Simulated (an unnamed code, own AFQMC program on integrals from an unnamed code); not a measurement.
# MnS (sextet): AFQMC on the coupled-cluster ladder, def2-TZVPP, part 2 of 2

unnamed code, Gaussian basis, and an in-house AFQMC program on its integrals; all values are calculated; def2-TZVPP, frozen cores.

### Step 12. Free-projection AFQMC, CISD trial on UHF

It reads the integrals that the CCSD(T) run on this determinant wrote.

Launch:

```bash
$ afqmc ham --method free --trial cisd --walkers 1200 --time-step 0.03 --max-blocks 4000 --target-error 0.00042 --factor-cut 1e-05 --seed 3898 --times 0,0.21,0.42,0.81,1.2,1.8,2.4,3 --taylor-order 8
```

Log:

```text
orbitals 92  electrons 9 4  factors 674 of 701
reference energy -1547.37918375 Eh
CCSD correlation -0.32212475 Eh in 18 cycles, weight of the determinant in the CISD state 0.7498
repeat  energy at the last time / Eh  error
    10  -1547.721327  0.001395
    20  -1547.721746  0.000912
    30  -1547.722315  0.000706
    40  -1547.722581  0.000615
time / (1/Eh)  energy / Eh  error  mean overlap
  0.00  -1547.701398  0.000115  1.3336
  0.21  -1547.710424  0.000180  1.3295
  0.42  -1547.714127  0.000211  1.3295
  0.81  -1547.717886  0.000241  1.3341
  1.20  -1547.719574  0.000250  1.3374
  1.80  -1547.721738  0.000313  1.3337
  2.40  -1547.723097  0.000524  1.3233
  3.00  -1547.722608  0.000578  1.3354
energy -1547.722608 +/- 0.000578 Eh
```

Energy -42115.6777 ± 0.0157 eV. Caveats: remainder of the start not in the error; start is not spin pure.

### Step 13. CCSD(T) on ROHF

Input file in.yaml:

```yaml
crystal:
  periodic: [false, false, false]
  atoms:
    - {symbol: Mn, position_ang: [0.000000, 0.000000, 0.000000]}
    - {symbol: S, position_ang: [0.000000, 0.000000, 2.056200]}
basis:
  gaussian: {orbitals: def2-TZVPP}
magnetization: {spin_polarized: false, initial_magnetization: 5}
correlation: {method: ccsd_t, electrons: outside_noble_gas, hamiltonian_folder: ham}
```

Launch:

```bash
$ dft run in.yaml --threads 1 --pin off --events-out ev --progress --plain --max-ram 24576MiB --backend cuda --devices 0, --max-vram 18GiB
```

Log (excerpt; [...] marks lines left out):

```text
Functional definition: HF
  name "HF"
  cite "Fock, Z. Phys. 61, 126 (1930) doi:10.1007/BF01340294"
  parent pbe
[...]
701 factors; integrals over basis functions are off by at most 1.2e-3 eV
[...]
mean field -42105.70712516 eV, -1547.3561965763 hartree, gradient 1.2e-6 eV, S^2 8.750000; 0 other end points of the search recorded, 0 dependent functions left out
[...]
determinant -42105.70712516 eV, -1547.3561965763 hartree, with singles and doubles -42115.02912414 eV, -1547.6987737203 hartree
determinant -42105.07580362 eV, -1547.3329959375 hartree, with singles and doubles -42115.06776732 eV, -1547.7001938306 hartree
determinant -42105.07580362 eV, -1547.3329959375 hartree, with singles and doubles -42115.05517480 eV, -1547.6997310641 hartree
determinant -42105.70712516 eV, -1547.3561965763 hartree, with singles and doubles -42115.10118913 eV, -1547.7014220597 hartree
unrestricted determinant -42106.39489525 eV, -1547.3814716610 hartree, S^2 9.7128
14 core orbitals not correlated: weight in the atoms' cores, before any rotation towards them, 0.999 or more for the frozen orbitals, at most 0.000 for the correlated occupied ones
reference -42105.70712516 eV, -1547.3561965763 hartree; 9, 4 occupied and 83, 88 virtual orbitals, 701 factors
second order -8.50547176 eV of doubles, -0.09905778 eV of singles
cycle   1  -9.39406642 eV  change   -2.4e-6 eV  update   4.2e-6
perturbative correction -0.53530156 eV, -0.0196719695 hartree
Total energy: -42115.63649314 eV, -1547.7210941192 hartree
```

It took 22 s on 1 × NVIDIA H100 80GB HBM3 with 1 thread of AMD EPYC 7R13 (Zen 3), shared host; peak host memory 1.7 GiB.

From the report: correlation -9.9294 eV; T1 0.078; largest double amplitude 0.07.

This run also writes the integrals to the folder ham.

### Step 14. Phaseless AFQMC, CISD trial on ROHF

It reads the integrals that the CCSD(T) run on this determinant wrote.

Launch:

```bash
$ afqmc ham --method phaseless --trial cisd --walkers 1200 --populations 20 --least-time 60 --time-step 0.005 --steps-per-block 50 --equilibration-blocks 40 --max-blocks 4000 --target-error 0.00021 --factor-cut 1e-05 --start spin_pure --seed 9746 --release-times 0.24,0.6,1.2,1.8,2.6 --release-step 0.04 --release-every 3 --taylor-order 6
```

Log:

```text
orbitals 92  electrons 9 4  factors 674 of 701
reference energy -1547.35619658 Eh
CCSD correlation -0.34522561 Eh in 19 cycles, weight of the determinant in the CISD state 0.7424
energy of the start -1547.701433 Eh
 block  time / (1/Eh)  mean weight  energy / Eh
     1     0.250  0.9998  -1547.697235
     2     0.500  0.9996  -1547.701786
     3     0.750  0.9999  -1547.705393
     4     1.000  1.0007  -1547.708635
     5     1.250  0.9995  -1547.711331
     6     1.500  0.9997  -1547.712271
     7     1.750  1.0008  -1547.714659
     8     2.000  1.0000  -1547.715090
     9     2.250  0.9997  -1547.716175
    10     2.500  0.9999  -1547.718935
    11     2.750  0.9996  -1547.719320
    16     4.000  1.0005  -1547.718159
    21     5.250  1.0005  -1547.721661
    26     6.500  0.9993  -1547.721534
    31     7.750  1.0002  -1547.723577
    36     9.000  1.0005  -1547.723943
    41    10.250  0.9998  -1547.722550
    46    11.500  1.0000  -1547.725075
    51    12.750  0.9993  -1547.724765
    56    14.000  0.9995  -1547.723732
    61    15.250  0.9995  -1547.721975
    66    16.500  1.0007  -1547.723880
    71    17.750  0.9995  -1547.723189
    76    19.000  1.0002  -1547.721151
    81    20.250  1.0003  -1547.721883
    86    21.500  0.9991  -1547.721769
    91    22.750  1.0003  -1547.720223
    96    24.000  1.0000  -1547.718432
   101    25.250  0.9999  -1547.716709
   106    26.500  0.9997  -1547.717809
   111    27.750  0.9994  -1547.719896
   116    29.000  1.0000  -1547.719374
   121    30.250  0.9998  -1547.713608
   126    31.500  1.0001  -1547.715604
   131    32.750  1.0005  -1547.720452
   136    34.000  1.0008  -1547.723531
   141    35.250  1.0007  -1547.719417
   146    36.500  0.9988  -1547.719585
   151    37.750  1.0009  -1547.726698
   156    39.000  0.9999  -1547.719329
   161    40.250  0.9989  -1547.722330
   166    41.500  1.0002  -1547.720641
   171    42.750  0.9999  -1547.724052
   176    44.000  0.9992  -1547.714312
   181    45.250  0.9996  -1547.723390
   186    46.500  1.0009  -1547.722396
   191    47.750  1.0010  -1547.723686
   196    49.000  0.9994  -1547.722388
   201    50.250  1.0007  -1547.725885
error from the spread of 20 populations
released: time / (1/Eh)  energy / Eh  error  mean overlap
  0.24  -1547.722374  0.000397  0.9946
  0.60  -1547.723420  0.000507  0.9823
  1.20  -1547.724221  0.000692  0.9739
  1.80  -1547.724316  0.001171  0.9662
  2.60  -1547.725096  0.002229  0.9512
energy -1547.720347 +/- 0.000570 Eh
```

Energy -42115.6162 ± 0.0155 eV. Caveats: constraint bias not in the error; error above the target.

### Step 15. Phaseless AFQMC, single-determinant trial on ROHF

It reads the integrals that the CCSD(T) run on this determinant wrote.

Launch:

```bash
$ afqmc ham --method phaseless --trial hf --walkers 1200 --populations 20 --least-time 40 --time-step 0.005 --steps-per-block 20 --equilibration-blocks 160 --max-blocks 4000 --target-error 0.0010500000000000002 --factor-cut 1e-05 --start spin_pure --seed 563 --taylor-order 6
```

Log:

```text
orbitals 92  electrons 9 4  factors 674 of 701
reference energy -1547.35619658 Eh
CCSD correlation -0.34522561 Eh in 19 cycles, weight of the determinant in the CISD state 0.7424
energy of the start -1547.356206 Eh
 block  time / (1/Eh)  mean weight  energy / Eh
     1     0.100  1.0017  -1547.450822
     2     0.200  1.0022  -1547.507969
     3     0.300  1.0024  -1547.546894
     4     0.400  1.0021  -1547.570797
     5     0.500  1.0008  -1547.595646
     6     0.600  1.0018  -1547.616858
     7     0.700  1.0008  -1547.623080
     8     0.800  1.0006  -1547.631250
     9     0.900  1.0010  -1547.641954
    10     1.000  1.0011  -1547.653727
    13     1.300  1.0005  -1547.674772
    25     2.500  0.9997  -1547.686943
    37     3.700  1.0004  -1547.701586
    49     4.900  0.9998  -1547.709832
    61     6.100  0.9988  -1547.718766
    73     7.300  0.9998  -1547.720835
    85     8.500  0.9990  -1547.724089
    97     9.700  0.9990  -1547.711631
   109    10.900  1.0011  -1547.721218
   121    12.100  1.0003  -1547.739788
   133    13.300  1.0001  -1547.720147
   145    14.500  0.9995  -1547.723967
   157    15.700  0.9994  -1547.714277
   169    16.900  1.0001  -1547.707967
   181    18.100  1.0004  -1547.715469
   193    19.300  0.9993  -1547.724956
   205    20.500  0.9994  -1547.721269
   217    21.700  1.0010  -1547.707575
   229    22.900  1.0004  -1547.711542
   241    24.100  1.0000  -1547.741758
   253    25.300  1.0007  -1547.719195
   265    26.500  1.0000  -1547.713317
   277    27.700  1.0000  -1547.724006
   289    28.900  1.0001  -1547.723929
   301    30.100  1.0001  -1547.726238
   313    31.300  1.0014  -1547.726695
   325    32.500  1.0007  -1547.736169
   337    33.700  0.9991  -1547.726613
   349    34.900  0.9998  -1547.733237
   361    36.100  0.9994  -1547.728835
   373    37.300  1.0001  -1547.725196
   385    38.500  0.9995  -1547.722062
   397    39.700  1.0003  -1547.712645
   409    40.900  1.0007  -1547.718569
   421    42.100  1.0012  -1547.728768
   433    43.300  0.9998  -1547.739968
   445    44.500  0.9995  -1547.734802
   457    45.700  1.0002  -1547.730755
   469    46.900  0.9991  -1547.731793
   481    48.100  1.0001  -1547.728608
error from the spread of 20 populations
energy -1547.724061 +/- 0.001427 Eh
```

Energy -42115.7172 ± 0.0388 eV. Caveats: constraint bias not in the error.

### Step 16. Free-projection AFQMC, CISD trial on ROHF

It reads the integrals that the CCSD(T) run on this determinant wrote.

Launch:

```bash
$ afqmc ham --method free --trial cisd --walkers 1200 --time-step 0.03 --max-blocks 4000 --target-error 0.00042 --factor-cut 1e-05 --seed 3898 --times 0,0.21,0.42,0.81,1.2,1.8,2.4,3 --taylor-order 8
```

Log:

```text
orbitals 92  electrons 9 4  factors 674 of 701
reference energy -1547.35619658 Eh
CCSD correlation -0.34522561 Eh in 19 cycles, weight of the determinant in the CISD state 0.7424
repeat  energy at the last time / Eh  error
    10  -1547.719831  0.001514
    20  -1547.721278  0.001101
    30  -1547.722127  0.000918
time / (1/Eh)  energy / Eh  error  mean overlap
  0.00  -1547.701415  0.000177  1.3466
  0.21  -1547.710297  0.000170  1.3418
  0.42  -1547.714219  0.000232  1.3407
  0.81  -1547.718289  0.000232  1.3389
  1.20  -1547.719856  0.000339  1.3403
  1.80  -1547.721719  0.000433  1.3373
  2.40  -1547.722848  0.000589  1.3395
  3.00  -1547.722644  0.000870  1.3392
energy -1547.722644 +/- 0.000870 Eh
```

Energy -42115.6787 ± 0.0237 eV. Caveats: remainder of the start not in the error; error above the target.

### Step 17. All levels side by side

On the UHF determinant, counted from CCSD(T) (a yardstick, not exact):

```
                                                              level  energy (eV)  from CCSD(T) (meV)  statistical error (meV)
                                                                 HF  -42106.3326             +9261.3                                  
                                                                MP2  -42114.0636             +1530.3                                  
                                                               CCSD  -42115.0981              +495.8                                  
                                                            CCSD(T)  -42115.5939                 0.0                                  
              Phaseless AFQMC, CISD trial, step 0.005, 1200 walkers  -42115.6527               -58.8                     12.3
Phaseless AFQMC, single-determinant trial, step 0.005, 1200 walkers  -42115.7202              -126.3                     47.2
         Free-projection AFQMC, CISD trial, step 0.03, 1200 walkers  -42115.6777               -83.8                     15.7
```

On the ROHF determinant, counted from CCSD(T) (a yardstick, not exact):

```
                                                              level  energy (eV)  from CCSD(T) (meV)  statistical error (meV)
                                                                 HF  -42105.7071             +9929.4                                  
                                                                MP2  -42114.3117             +1324.8                                  
                                                               CCSD  -42115.1012              +535.3                                  
                                                            CCSD(T)  -42115.6365                 0.0                                  
              Phaseless AFQMC, CISD trial, step 0.005, 1200 walkers  -42115.6162               +20.3                     15.5
Phaseless AFQMC, single-determinant trial, step 0.005, 1200 walkers  -42115.7172               -80.7                     38.8
         Free-projection AFQMC, CISD trial, step 0.03, 1200 walkers  -42115.6787               -42.2                     23.7
```

The functionals' totals stand on their own zeros and serve differences with other points: PBE -42145.426 eV; r2SCAN -42155.145 eV; PBE0 -42146.543 eV; B3LYP -42157.344 eV; wB97M-V -42153.357 eV; B2PLYP -42145.159 eV.

### Step 18. Outcome

This closing draws on all 2 parts.

| quantity | value |
| --- | --- |
| Phaseless AFQMC, CISD trial on UHF from CCSD(T) | -58.8 ± 12.3 meV |
| Phaseless AFQMC, single-determinant trial on UHF from CCSD(T) | -126.3 ± 47.2 meV |
| Free-projection AFQMC, CISD trial on UHF from CCSD(T) | -83.8 ± 15.7 meV |
| Phaseless AFQMC, CISD trial on ROHF from CCSD(T) | +20.3 ± 15.5 meV |
| Phaseless AFQMC, single-determinant trial on ROHF from CCSD(T) | -80.7 ± 38.8 meV |
| Free-projection AFQMC, CISD trial on ROHF from CCSD(T) | -42.2 ± 23.7 meV |

**Reading.** On UHF the phaseless walk with the CISD trial lies -58.8 meV from CCSD(T), 5 times its error bar. Free projection has no constraint; at the last time it gives -83.8 ± 15.7 meV, and from a start that isn't spin pure other spins can mix in. On ROHF the phaseless walk with the CISD trial lies +20.3 meV from CCSD(T), within three error bars. Free projection has no constraint; at the last time it gives -42.2 ± 23.7 meV. Error bars are statistical and leave out the constraint, the time step and what remains of the start.
